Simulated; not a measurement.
# TiH2: properties at the relaxed cell, part 2 of 4

Aim: for TiH2, see whether it has a gap, which orbitals make up the states near it and how charge is shared and relax it again with other functionals.

DFT PBE, scalar-relativistic, plane waves, PAW. The steps go on from the part before. Steps at another level of theory say so in their titles or inputs.

### 3 Relaxing with PBEsol

input.yaml

```yaml
crystal:
  lattice:
    - [-1.6008293311, 1.6008293311, 2.1041402347]
    - [1.6008293311, -1.6008293311, 2.1041402347]
    - [1.6008293311, 1.6008293311, -2.1041402347]
  atoms:
    - { symbol: Ti, position: [0.0, 0.0, 0.0] }
    - { symbol: H, position: [0.75, 0.25, 0.5] }
    - { symbol: H, position: [0.25, 0.75, 0.5] }
basis:
  ecutwfc: 420
kpoints:
  mp_grid: { grid: [18, 18, 18] }
hamiltonian:
  xc: pbesol
scf:
  occupations: { method: gaussian, width: 0.1 }
output:
  forces: true
  stress: true
  eigenvalues: true
relax:
  adjacent_minimum: "off"
  f_tol: 0.005
  max_steps: 50
  cell: { stress_tol: 0.05 }
```

Run with:

```sh
$ dft run input.yaml --threads 1 --pin off --max-ram 2560MiB --backend cpu --events-out ev --progress --plain --runs-dir out
```

Output:

```text
Warning: RAYON_NUM_THREADS=1 ignored (pool sized by the plan → 1); use --threads N
Engine: dft, x86_64-unknown-linux-gnu
Pseudopotentials: kind: paw
Pseudopotential: Ti, paw, valence charge 12, recommended cutoff 420 eV (normal), Ti.paw
Pseudopotential: H, paw, valence charge 1, recommended cutoff 420 eV (normal), H.paw
Functional definition: PBEsol
  exchange = pbesol_x
  correlation = pbesol_c
Crystal: 3 atoms, lattice volume = 21.569 Å³
Basis set: ecut = 420 eV, 411 PW (Γ), exchange–correlation on 48×48×48 points (8 copies of the dense FFT grid, shifted against one another)
Bands: 11, of which v1, the nominal top of the filled ones, is band 7 counted from 1 (6 counted from 0)
Symmetry: 16 space group operations
Space group: I4/mmm (ITA 139), of the structure as read, at distance tolerance 2.8e-5 Å
k-points: 480 of 5832
Non-local potential: Ti, projectors of the file, l = 0: 3, l = 1: 2, l = 2: 3, l = 3: 1
Non-local potential: H, projectors of the file, l = 0: 2, l = 1: 1
PAW form: soft (Blöchl's): semilocal exchange-correlation on the pseudo side does not see the compensation charge
PAW frozen core: Ti, regenerated for the run's functional, and the local potential with it (the file was generated under x = pbe(κ = 0.804, μ = 0.2195149727645171), c = pbe(β = 0.06672455060314922))
PAW one-centre angular grid: Ti, 590 points (default); XC on 64 Gauss nodes
PAW one-centre angular grid: H, 110 points (default); XC on 64 Gauss nodes
Initial density: superposition of atomic densities (neutral atoms: chi_scale 0, normalization atom), corrected by the library's trained network
Initial wavefunctions: pseudopotential atomic-orbital guess
Functional: x = pbesol(κ = 0.804, μ = 0.12345679012345678), c = pbesol(β = 0.046)
SCF iter   1: F=—  HF=-2506.911336 eV  |F-HF|=—  |Δ(HF+E_count)|=         —  Δρ=1.06e-2  dr2=1.42e-2  ethr=1.77e-3  ⟨swp⟩=4.2  Hψ=27203  notcnv=0
preconditioner: auto → none  [metal: Δε(μ)=0.001 eV  Ē_g=6.957 eV  σ=0.100 eV  W_gap=0.01  n_scr=8 (ndim 8)  ℏωp=19.6 eV  f_vac=0.000  D(μ)=1.12/eV (n_scr^D=14)  sad-step TF]
SCF iter   2: F=—  HF=-2506.907692 eV  |F-HF|=—  |Δ(HF+E_count)|=   3.64e-3  Δρ=5.88e-3  dr2=4.77e-3  ethr=1.01e-4  ⟨swp⟩=1.4  Hψ=9309  notcnv=0
SCF iter   3: F=—  HF=-2506.906197 eV  |F-HF|=—  |Δ(HF+E_count)|=   1.49e-3  Δρ=1.20e-3  dr2=2.89e-4  ethr=3.41e-5  ⟨swp⟩=2.0  Hψ=6152  notcnv=0
SCF iter   4: F=—  HF=-2506.906116 eV  |F-HF|=—  |Δ(HF+E_count)|=   8.18e-5  Δρ=4.00e-4  dr2=2.87e-5  ethr=2.07e-6  ⟨swp⟩=2.1  Hψ=8024  notcnv=0
SCF iter   5: F=—  HF=-2506.906104 eV  |F-HF|=—  |Δ(HF+E_count)|=   1.12e-5  Δρ=1.06e-4  dr2=1.85e-6  ethr=2.05e-7  ⟨swp⟩=2.9  Hψ=8626  notcnv=0
SCF iter   6: F=-2506.906104 eV  HF=-2506.906104 eV  |F-HF|=2.25e-8  |Δ(HF+E_count)|=   3.16e-7  Δρ=1.52e-5  dr2=3.61e-8  ethr=7.14e-10  ⟨swp⟩=3.0  Hψ=20287  notcnv=0
SCF 1 converged in 6 iterations: F = -2506.906104 eV  dr2 = 3.61e-8
relax step   1: F+E_penalty+E_count = -2506.90610409 eV  Δ(F+E_penalty+E_count) = +0.000e0 eV  max|allowed force component| = 1.084e-19 eV/Å  Δτ_max = 0.0000 Å  P = -4.564 GPa  Ω = 21.569 Å³  (6 SCF iters, dr2 threshold 1.00e-7 eV, accepted)
Crystal: 3 atoms, lattice volume = 20.615 Å³
Basis set: ecut = 420 eV, 395 PW (Γ), exchange–correlation on 48×48×48 points (8 copies of the dense FFT grid, shifted against one another)
Initial density: handed on by an earlier stage of this run
Initial wavefunctions: those handed on with the density
iter 1 solved again at ethr=5.66e-5 eV; its pass at ethr=3.10e-3 eV (dr2=7.92e-3 eV) is discarded
SCF iter   1: F=—  HF=-2506.917969 eV  |F-HF|=—  |Δ(HF+E_count)|=         —  Δρ=6.41e-3  dr2=7.75e-3  ethr=5.66e-5  ⟨swp⟩=1.0  Hψ=32975  notcnv=0
preconditioner: auto → none  [metal: Δε(μ)=0.005 eV  Ē_g=7.288 eV  σ=0.100 eV  W_gap=0.03  n_scr=8 (ndim 8)  ℏωp=20.0 eV  f_vac=0.000  D(μ)=1.04/eV (n_scr^D=12)]
SCF iter   2: F=—  HF=-2506.915737 eV  |F-HF|=—  |Δ(HF+E_count)|=   2.23e-3  Δρ=2.50e-3  dr2=9.92e-4  ethr=5.54e-5  ⟨swp⟩=2.9  Hψ=10243  notcnv=0
SCF iter   3: F=—  HF=-2506.915440 eV  |F-HF|=—  |Δ(HF+E_count)|=   2.97e-4  Δρ=8.01e-4  dr2=8.81e-5  ethr=7.08e-6  ⟨swp⟩=2.4  Hψ=8212  notcnv=0
SCF iter   4: F=—  HF=-2506.915428 eV  |F-HF|=—  |Δ(HF+E_count)|=   1.21e-5  Δρ=1.15e-4  dr2=1.53e-6  ethr=6.29e-7  ⟨swp⟩=2.1  Hψ=6419  notcnv=0
SCF iter   5: F=-2506.915430 eV  HF=-2506.915430 eV  |F-HF|=3.44e-9  |Δ(HF+E_count)|=   1.89e-6  Δρ=1.04e-5  dr2=1.68e-8  ethr=2.14e-9  ⟨swp⟩=5.1  Hψ=23053  notcnv=0
SCF 2 converged in 5 iterations: F = -2506.915430 eV  dr2 = 1.68e-8
relax step   2: F+E_penalty+E_count = -2506.91542975 eV  Δ(F+E_penalty+E_count) = -9.326e-3 eV  max|allowed force component| = 2.530e-19 eV/Å  Δτ_max = 0.0000 Å  P = +2.063 GPa  Ω = 20.615 Å³  energy of the carried Pulay correction = +1.076e-3 eV  (5 SCF iters, dr2 threshold 3.00e-7 eV, accepted)
Crystal: 3 atoms, lattice volume = 20.897 Å³
iter 1 solved again at ethr=5.16e-6 eV; its pass at ethr=3.10e-3 eV (dr2=7.22e-4 eV) is discarded
SCF iter   1: F=—  HF=-2506.917124 eV  |F-HF|=—  |Δ(HF+E_count)|=         —  Δρ=2.00e-3  dr2=7.71e-4  ethr=5.16e-6  ⟨swp⟩=1.0  Hψ=30462  notcnv=0
preconditioner: auto → none  [metal: Δε(μ)=0.007 eV  Ē_g=7.127 eV  σ=0.100 eV  W_gap=0.04  n_scr=8 (ndim 8)  ℏωp=19.9 eV  f_vac=0.000  D(μ)=1.05/eV (n_scr^D=12)]
SCF iter   2: F=—  HF=-2506.916902 eV  |F-HF|=—  |Δ(HF+E_count)|=   2.22e-4  Δρ=7.79e-4  dr2=9.95e-5  ethr=5.16e-6  ⟨swp⟩=2.7  Hψ=8321  notcnv=0
SCF iter   3: F=—  HF=-2506.916870 eV  |F-HF|=—  |Δ(HF+E_count)|=   3.24e-5  Δρ=2.47e-4  dr2=8.72e-6  ethr=7.11e-7  ⟨swp⟩=2.4  Hψ=8196  notcnv=0
SCF iter   4: F=-2506.916869 eV  HF=-2506.916869 eV  |F-HF|=1.61e-7  |Δ(HF+E_count)|=   1.08e-6  Δρ=3.47e-5  dr2=1.48e-7  ethr=2.14e-9  ⟨swp⟩=3.5  Hψ=20114  notcnv=0
SCF 3 converged in 4 iterations: F = -2506.916869 eV  dr2 = 1.48e-7
relax step   3: F+E_penalty+E_count = -2506.91686879 eV  Δ(F+E_penalty+E_count) = -1.439e-3 eV  max|allowed force component| = 2.891e-19 eV/Å  Δτ_max = 0.0000 Å  P = -0.087 GPa  Ω = 20.897 Å³  energy of the carried Pulay correction = +7.548e-4 eV  (4 SCF iters, dr2 threshold 3.00e-7 eV, accepted)
Crystal: 3 atoms, lattice volume = 20.884 Å³
iter 1 solved again at ethr=1.42e-8 eV; its pass at ethr=3.10e-3 eV (dr2=1.99e-6 eV) is discarded
SCF iter   1: F=—  HF=-2506.916901 eV  |F-HF|=—  |Δ(HF+E_count)|=         —  Δρ=1.49e-4  dr2=1.92e-6  ethr=1.42e-8  ⟨swp⟩=2.0  Hψ=32356  notcnv=0
preconditioner: auto → none  [metal: Δε(μ)=0.003 eV  Ē_g=7.150 eV  σ=0.100 eV  W_gap=0.01  n_scr=8 (ndim 8)  ℏωp=19.9 eV  f_vac=0.000  D(μ)=1.04/eV (n_scr^D=12)]
SCF iter   2: F=—  HF=-2506.916899 eV  |F-HF|=—  |Δ(HF+E_count)|=   2.26e-6  Δρ=6.97e-5  dr2=3.03e-7  ethr=1.37e-8  ⟨swp⟩=2.9  Hψ=8777  notcnv=0
SCF iter   3: F=—  HF=-2506.916898 eV  |F-HF|=—  |Δ(HF+E_count)|=   2.72e-8  Δρ=3.33e-5  dr2=7.62e-8  ethr=4.95e-10  ⟨swp⟩=5.7  Hψ=23391  notcnv=0
SCF iter   4: F=-2506.916898 eV  HF=-2506.916898 eV  |F-HF|=5.00e-12  |Δ(HF+E_count)|=   2.19e-9  Δρ=1.03e-6  dr2=8.01e-11  ethr=4.95e-10  ⟨swp⟩=3.9  Hψ=14769  notcnv=0
SCF 4 converged in 4 iterations: F = -2506.916898 eV  dr2 = 8.01e-11
relax step   4: F+E_penalty+E_count = -2506.91689849 eV  Δ(F+E_penalty+E_count) = -2.970e-5 eV  max|allowed force component| = 2.530e-19 eV/Å  Δτ_max = 0.0000 Å  P = -0.005 GPa  Ω = 20.884 Å³  energy of the carried Pulay correction = +7.705e-4 eV  (4 SCF iters, dr2 threshold 6.93e-8 eV, accepted)
Initial wavefunctions: pseudopotential atomic-orbital guess (no wavefunctions were taken with the density)
iter 1 solved again at ethr=2.84e-9 eV; its pass at ethr=3.10e-3 eV (dr2=3.97e-7 eV) is discarded
SCF iter   1: F=—  HF=-2506.916177 eV  |F-HF|=—  |Δ(HF+E_count)|=         —  Δρ=1.02e-4  dr2=2.29e-7  ethr=2.84e-9  ⟨swp⟩=2.8  Hψ=41537  notcnv=0
SCF iter   2: F=—  HF=-2506.916175 eV  |F-HF|=—  |Δ(HF+E_count)|=   1.50e-6  Δρ=5.06e-5  dr2=5.80e-8  ethr=1.63e-9  ⟨swp⟩=2.3  Hψ=6624  notcnv=0
SCF iter   3: F=—  HF=-2506.916175 eV  |F-HF|=—  |Δ(HF+E_count)|=   1.76e-7  Δρ=1.36e-5  dr2=2.28e-8  ethr=4.14e-10  ⟨swp⟩=2.0  Hψ=6823  notcnv=0
SCF iter   4: F=—  HF=-2506.916175 eV  |F-HF|=—  |Δ(HF+E_count)|=   2.18e-9  Δρ=1.27e-6  dr2=9.78e-11  ethr=1.63e-10  ⟨swp⟩=3.0  Hψ=8802  notcnv=0
SCF iter   5: F=-2506.916175 eV  HF=-2506.916175 eV  |F-HF|=4.55e-13  |Δ(HF+E_count)|=  8.41e-11  Δρ=7.75e-8  dr2=9.41e-13  ethr=1.00e-12  ⟨swp⟩=5.1  Hψ=18696  notcnv=0
SCF 5 converged in 5 iterations: F = -2506.916175 eV  dr2 = 9.41e-13
relax step   5: F+E_penalty+E_count = -2506.91617547 eV  Δ(F+E_penalty+E_count) = +7.230e-4 eV  max|allowed force component| = 1.807e-19 eV/Å  Δτ_max = 0.0000 Å  P = -0.023 GPa  Ω = 20.884 Å³  stress off target by 6.41e-2 GPa  SCF on the basis re-selected at this cell (its energy is not comparable with the rows above)  (5 SCF iters)
basis re-selected at this cell: Δ(F+E_penalty+E_count) = +7.230e-4 eV, ΔP = -0.019 GPa vs the last step (what re-selecting the basis moved, of the pressure what is left beyond the Pulay correction that the steps carried, after the strain that the cell walked since its last selection, with what the two solves' SCF thresholds leave and, on support functions, any second-order correction that the steps lacked; it is no measure of the basis error at this ecutwfc). This SCF's stress stands 6.41e-2 GPa from its target on what of the cell is left free (relax.cell.stress_tol is 5.00e-2 GPa) and its largest allowed force component is 1.81e-19 eV/Å (relax.f_tol is 5.00e-3 eV/Å): not within both, so this SCF does not close the relaxation
Crystal: 3 atoms, lattice volume = 20.879 Å³
iter 1 solved again at ethr=3.92e-9 eV; its pass at ethr=3.10e-3 eV (dr2=5.49e-7 eV) is discarded
SCF iter   1: F=—  HF=-2506.916187 eV  |F-HF|=—  |Δ(HF+E_count)|=         —  Δρ=9.17e-5  dr2=4.61e-7  ethr=3.92e-9  ⟨swp⟩=2.1  Hψ=32470  notcnv=0
preconditioner: auto → none  [metal: Δε(μ)=0.005 eV  Ē_g=7.151 eV  σ=0.100 eV  W_gap=0.03  n_scr=8 (ndim 8)  ℏωp=19.9 eV  f_vac=0.000  D(μ)=1.03/eV (n_scr^D=12)]
SCF iter   2: F=—  HF=-2506.916185 eV  |F-HF|=—  |Δ(HF+E_count)|=   1.97e-6  Δρ=4.53e-5  dr2=1.07e-7  ethr=3.29e-9  ⟨swp⟩=2.1  Hψ=5938  notcnv=0
SCF iter   3: F=—  HF=-2506.916185 eV  |F-HF|=—  |Δ(HF+E_count)|=   1.88e-8  Δρ=1.89e-5  dr2=6.27e-8  ethr=7.64e-10  ⟨swp⟩=2.0  Hψ=8056  notcnv=0
SCF iter   4: F=-2506.916185 eV  HF=-2506.916185 eV  |F-HF|=1.68e-11  |Δ(HF+E_count)|=   2.05e-8  Δρ=8.36e-7  dr2=4.14e-11  ethr=7.35e-11  ⟨swp⟩=2.8  Hψ=19785  notcnv=0
SCF 6 converged in 4 iterations: F = -2506.916185 eV  dr2 = 4.14e-11
relax step   6: F+E_penalty+E_count = -2506.91618459 eV  Δ(F+E_penalty+E_count) = -9.120e-6 eV  max|allowed force component| = 4.337e-19 eV/Å  Δτ_max = 0.0000 Å  P = -0.001 GPa  Ω = 20.879 Å³  energy of the carried Pulay correction = +5.831e-6 eV  (4 SCF iters, dr2 threshold 1.03e-8 eV, accepted)
iter 1 solved again at ethr=4.83e-10 eV; its pass at ethr=3.10e-3 eV (dr2=6.76e-8 eV) is discarded
SCF iter   1: F=—  HF=-2506.916183 eV  |F-HF|=—  |Δ(HF+E_count)|=         —  Δρ=2.58e-6  dr2=1.66e-10  ethr=4.83e-10  ⟨swp⟩=3.1  Hψ=42455  notcnv=0
SCF iter   2: F=—  HF=-2506.916181 eV  |F-HF|=—  |Δ(HF+E_count)|=   1.95e-6  Δρ=1.31e-6  dr2=5.47e-11  ethr=1.19e-12  ⟨swp⟩=2.0  Hψ=8716  notcnv=0
SCF iter   3: F=-2506.916181 eV  HF=-2506.916181 eV  |F-HF|=1.27e-11  |Δ(HF+E_count)|=  1.11e-10  Δρ=4.54e-7  dr2=2.30e-11  ethr=1.00e-12  ⟨swp⟩=5.5  Hψ=19343  notcnv=0
SCF 7 converged in 3 iterations: F = -2506.916181 eV  dr2 = 2.30e-11
relax step   7: F+E_penalty+E_count = -2506.91618147 eV  Δ(F+E_penalty+E_count) = +3.114e-6 eV  max|allowed force component| = 2.168e-19 eV/Å  Δτ_max = 0.0000 Å  P = -0.001 GPa  Ω = 20.879 Å³  stress off target by 4.84e-3 GPa  SCF on the basis re-selected at this cell (its energy is not comparable with the rows above)  (3 SCF iters)
basis re-selected at this cell: Δ(F+E_penalty+E_count) = +3.114e-6 eV, ΔP = -0.000 GPa vs the last step (what re-selecting the basis moved, of the pressure what is left beyond the Pulay correction that the steps carried, after the strain that the cell walked since its last selection, with what the two solves' SCF thresholds leave and, on support functions, any second-order correction that the steps lacked; it is no measure of the basis error at this ecutwfc). This SCF's stress stands 4.84e-3 GPa from its target on what of the cell is left free (relax.cell.stress_tol is 5.00e-2 GPa) and its largest allowed force component is 2.17e-19 eV/Å (relax.f_tol is 5.00e-3 eV/Å): within both
SCF converged after 3 iterations
Free energy (F): -2506.916181 eV
Harris-Foulkes:  -2506.916181 eV  (|F-HF|=1.27e-11)
Internal energy: -2506.911047 eV  (E = F + TS)
E sigma→0 (E₀):  -2506.913614 eV
Entropy (-TS):   -0.005134 eV (-1.711 meV/atom)
Fermi energy:    12.392699 eV
--- Per-component energies (eV) ---
  E_band       = -166.619531
  E_kinetic    = 303.106163
  E_local      = -861.381940  (includes V_loc(G=0)·N_el)
  E_nonlocal   = 11.571315
  E_hartree    = 349.657926
  E_xc         = -116.586391
  E_vxc        = -147.526949  (∫ρ·V_xc dr)
  E_paw        = -1023.492187  (= ΣΔE_a)
  E_vpaw       = -171.701913  (= ΣTr[D̂ρ^β])
  E_aug_tail   = -0.002222  (compensation charges beyond the density's cutoff)
  E_ewald      = -1169.923096
  E_core_change = 0.139384  (= ΣΔE_core)
  E_smearing   = -0.005134  (= −TS)
  E_closure    = 0.000000  (closes the sum)
  Σ components = -2506.916181   (vs F -2506.916181, Δ=0.00e0)
--- Forces (eV/Å), atoms counted from 1 ---
  atom   1  Ti     0.00000000     0.00000000    -0.00000000
  atom   2  H      0.00000000     0.00000000     0.00000000
  atom   3  H     -0.00000000     0.00000000     0.00000000
  max |Σ_I F_I| component: 6.51e-19 eV/Å
--- Stress (GPa, compression-positive) ---
        0.001065      -0.000000       0.000000
       -0.000000       0.001065       0.000000
        0.000000       0.000000      -0.004842
  P = ⅓ Tr σ = -0.0009 GPa (-0.009 kbar)
--- Band table (eV; the first three rows and the last of 480) ---
  k-point 0: bands = ["-44.5154", "-20.6860", "-20.6860", "-20.6570", "1.6878", "11.9992", "11.9992", "12.3969", "13.2072", "13.6540", "14.2409"]
  k-point 1: bands = ["-44.5128", "-20.7006", "-20.6891", "-20.6620", "1.7891", "11.2922", "12.0605", "12.4382", "13.5981", "13.9849", "14.2214"]
  k-point 2: bands = ["-44.5053", "-20.7423", "-20.6981", "-20.6764", "2.0888", "10.2885", "12.2431", "12.5623", "13.3772", "14.2182", "15.1905"]
  k-point 479: bands = ["-44.4107", "-21.0993", "-20.8757", "-20.8757", "5.8586", "8.0299", "9.3050", "14.9268", "14.9759", "14.9759", "19.4606"]
--- Relaxed structure (5 steps of the walk, 5 accepted, 2 SCFs on fresh bases) ---
  F+E_penalty+E_count = -2506.91618147 eV   max|allowed force component| = 2.168e-19 eV/Å   (the final SCF, on the basis selected at the relaxed cell)
  cell:  # Å, volume = 20.8790 Å³
    - [-1.5879993965388233, 1.5879993965388233, 2.069899353168229]
    - [1.5879993965388233, -1.5879993965388233, 2.069899353168229]
    - [1.5879993965388233, 1.5879993965388233, -2.069899353168229]
  atoms:
    - { symbol: Ti, position: [-8.615826048221371e-37, -7.010149375598298e-36, -7.871731980420435e-36] }
    - { symbol: H, position: [0.7499999999999999, 0.24999999999999997, 0.49999999999999994] }
    - { symbol: H, position: [0.24999999999999997, 0.7499999999999999, 0.49999999999999994] }
```

It took 27 s on 1 thread of Intel Xeon 6975P-C (Granite Rapids), shared host; peak memory 0.46 GiB.

Step by step:

| step | E - E(step 1) (eV/cell) | largest force component (eV/Å) | pressure (GPa) | volume (Å³) |
| --- | --- | --- | --- | --- |
| 1 | 0.0000 | 0.0000 | -4.56 | 21.57 |
| 2 | -0.0093 | 0.0000 | 2.06 | 20.61 |
| 3 | -0.0108 | 0.0000 | -0.09 | 20.90 |
| 4 | -0.0108 | 0.0000 | 0.00 | 20.88 |
| 5 | -0.0101 | 0.0000 | -0.02 | 20.88 |
| 6 | -0.0101 | 0.0000 | 0.00 | 20.88 |
| 7 | -0.0101 | 0.0000 | 0.00 | 20.88 |

Step 1 is the start. Steps 5, 7 each repeat the geometry before them on a plane-wave basis chosen anew, so the energy can jump there without any move.

Lengths and angles in the start's conventional setting:

|  | before | after | change |
| --- | --- | --- | --- |
| a (Å) | 3.202 | 3.176 | -0.8 % |
| b (Å) | 3.202 | 3.176 | -0.8 % |
| c (Å) | 4.208 | 4.140 | -1.6 % |
| volume (Å³/atom) | 7.19 | 6.96 | -3.2 % |
| shortest distance (Å) | 1.916 | 1.895 | -1.0 % |
| space group (0.01 Å) | I4/mmm | I4/mmm | same |

The run keeps the 16 symmetry operations of the start, so it could not have lowered the symmetry.

(Part 2 of 4 ends here.)
